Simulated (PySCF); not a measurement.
# The bond of IF, level by level

One job finds the state of IF, follows it along the bond with each method and fits the curves.

The runs use PySCF 2.14.0; I def2-TZVPP with ECP28, F def2-TZVPP, scalar-relativistic core potentials.

**1. The job**

Settings of the job:

```
atoms                         : I, F
charge                        : 0
basis                         : I def2-TZVPP with ECP28, F def2-TZVPP
Hamiltonian                   : scalar-relativistic core potentials
basis functions               : 81
electrons treated             : 34
masses in u                   : 126.9045, 18.9984
levels                        : PBE0, PBE, r²SCAN, revPBE, B97-3, M06, PBEsol, ωB97X, HF, MP2, SCS-MP2, CCSD, CCSD(T)
grid                          : 80 radial by 434 angular points
occupations                   : held fixed by the projection of orbital angular momentum
dissociation limit            : I + F, each in its ground configuration
starting distance in angstrom : 1.925
values of 2S to try           : 0, 2
```

Run with:

```console
OMP_NUM_THREADS=1 python dia.py task.json out
```

After this run come: First curve: PBE0; Higher solutions at PBE0; PBE; r²SCAN (meta-GGA); revPBE; B97-3 (global hybrid GGA); M06 (hybrid meta-GGA); PBEsol (GGA); ωB97X (range-separated hybrid); RHF; Correlated methods on the Hartree–Fock reference.

Q: Predict the outcome of this session. Wanted: for each run, Re; ωe; De; μ.

As calculated:

Lowest PBE0 solution found, without spin–orbit coupling: ¹Σ⁺ (singlet), closed shell. State 2 has its PBE0 minimum 1.64 eV higher. The other levels ran on the lowest alone.

```csv
level,Re (Å),ωe (cm⁻¹),De (eV),μ (D)
RHF,1.868,700,0.80,-2.14
RHF-MP2,1.907,633,2.98,n/a
RHF-SCS-MP2,1.911,624,2.84,n/a
RHF-CCSD,1.900,641,2.54,n/a
RHF-CCSD(T),1.911,619,2.73,n/a
PBE,1.937,591,3.33,-1.87
PBEsol,1.921,611,3.64,-1.81
revPBE,1.945,581,3.07,-1.87
r²SCAN,1.916,617,2.95,-1.84
PBE0,1.904,636,2.86,-1.91
B97-3,1.911,627,2.84,-1.99
M06,1.905,627,3.13,-2.07
ωB97X,1.908,639,2.92,-2.06
measured,1.909759,610.24,n/a,n/a
```

De is counted to I + F in their ground configurations. A positive dipole means I(−)F(+).

Measured values: Huber and Herzberg, Constants of Diatomic Molecules, 1979.

Differences from the measured constants:

```csv
level,Re (mÅ),ωe (%)
RHF,-42,+14.6
RHF-MP2,-3,+3.8
RHF-SCS-MP2,+1,+2.2
RHF-CCSD,-10,+5.0
RHF-CCSD(T),+1,+1.5
PBE,+27,-3.2
PBEsol,+11,+0.1
revPBE,+35,-4.8
r²SCAN,+6,+1.2
PBE0,-6,+4.3
B97-3,+1,+2.7
M06,-5,+2.8
ωB97X,-2,+4.7
```

Against the measured constants, the bond length is nearest at RHF-SCS-MP2 and RHF-CCSD(T) and B97-3 (+1 mÅ) and farthest at RHF (-42 mÅ); the wavenumber is nearest at PBEsol (+0.1 %) and farthest at RHF (+14.6 %). Hartree–Fock makes the bond too short and too stiff against this reference, as it mostly does. PBE has the long and soft bond that GGAs tend to give. Among the levels with a De in the table, it runs from 0.80 eV (RHF) to 3.64 eV (PBEsol). Between 2.25 and 2.41 Å the unrestricted PBE0 solution breaks spin symmetry (⟨S²⟩ = 0.02 at the latter), the first sign of the atoms' own spins.

Correlated steps freeze 5 core orbitals. Spin–orbit coupling is left out, which matters for elements this heavy, above all for dissociation energies.

**Sources of the measured values.**

From Huber and Herzberg, Constants of Diatomic Molecules, 1979, for the gas: bond length Re 1.90976 Å; harmonic wavenumber ωe 610.24 cm⁻¹.
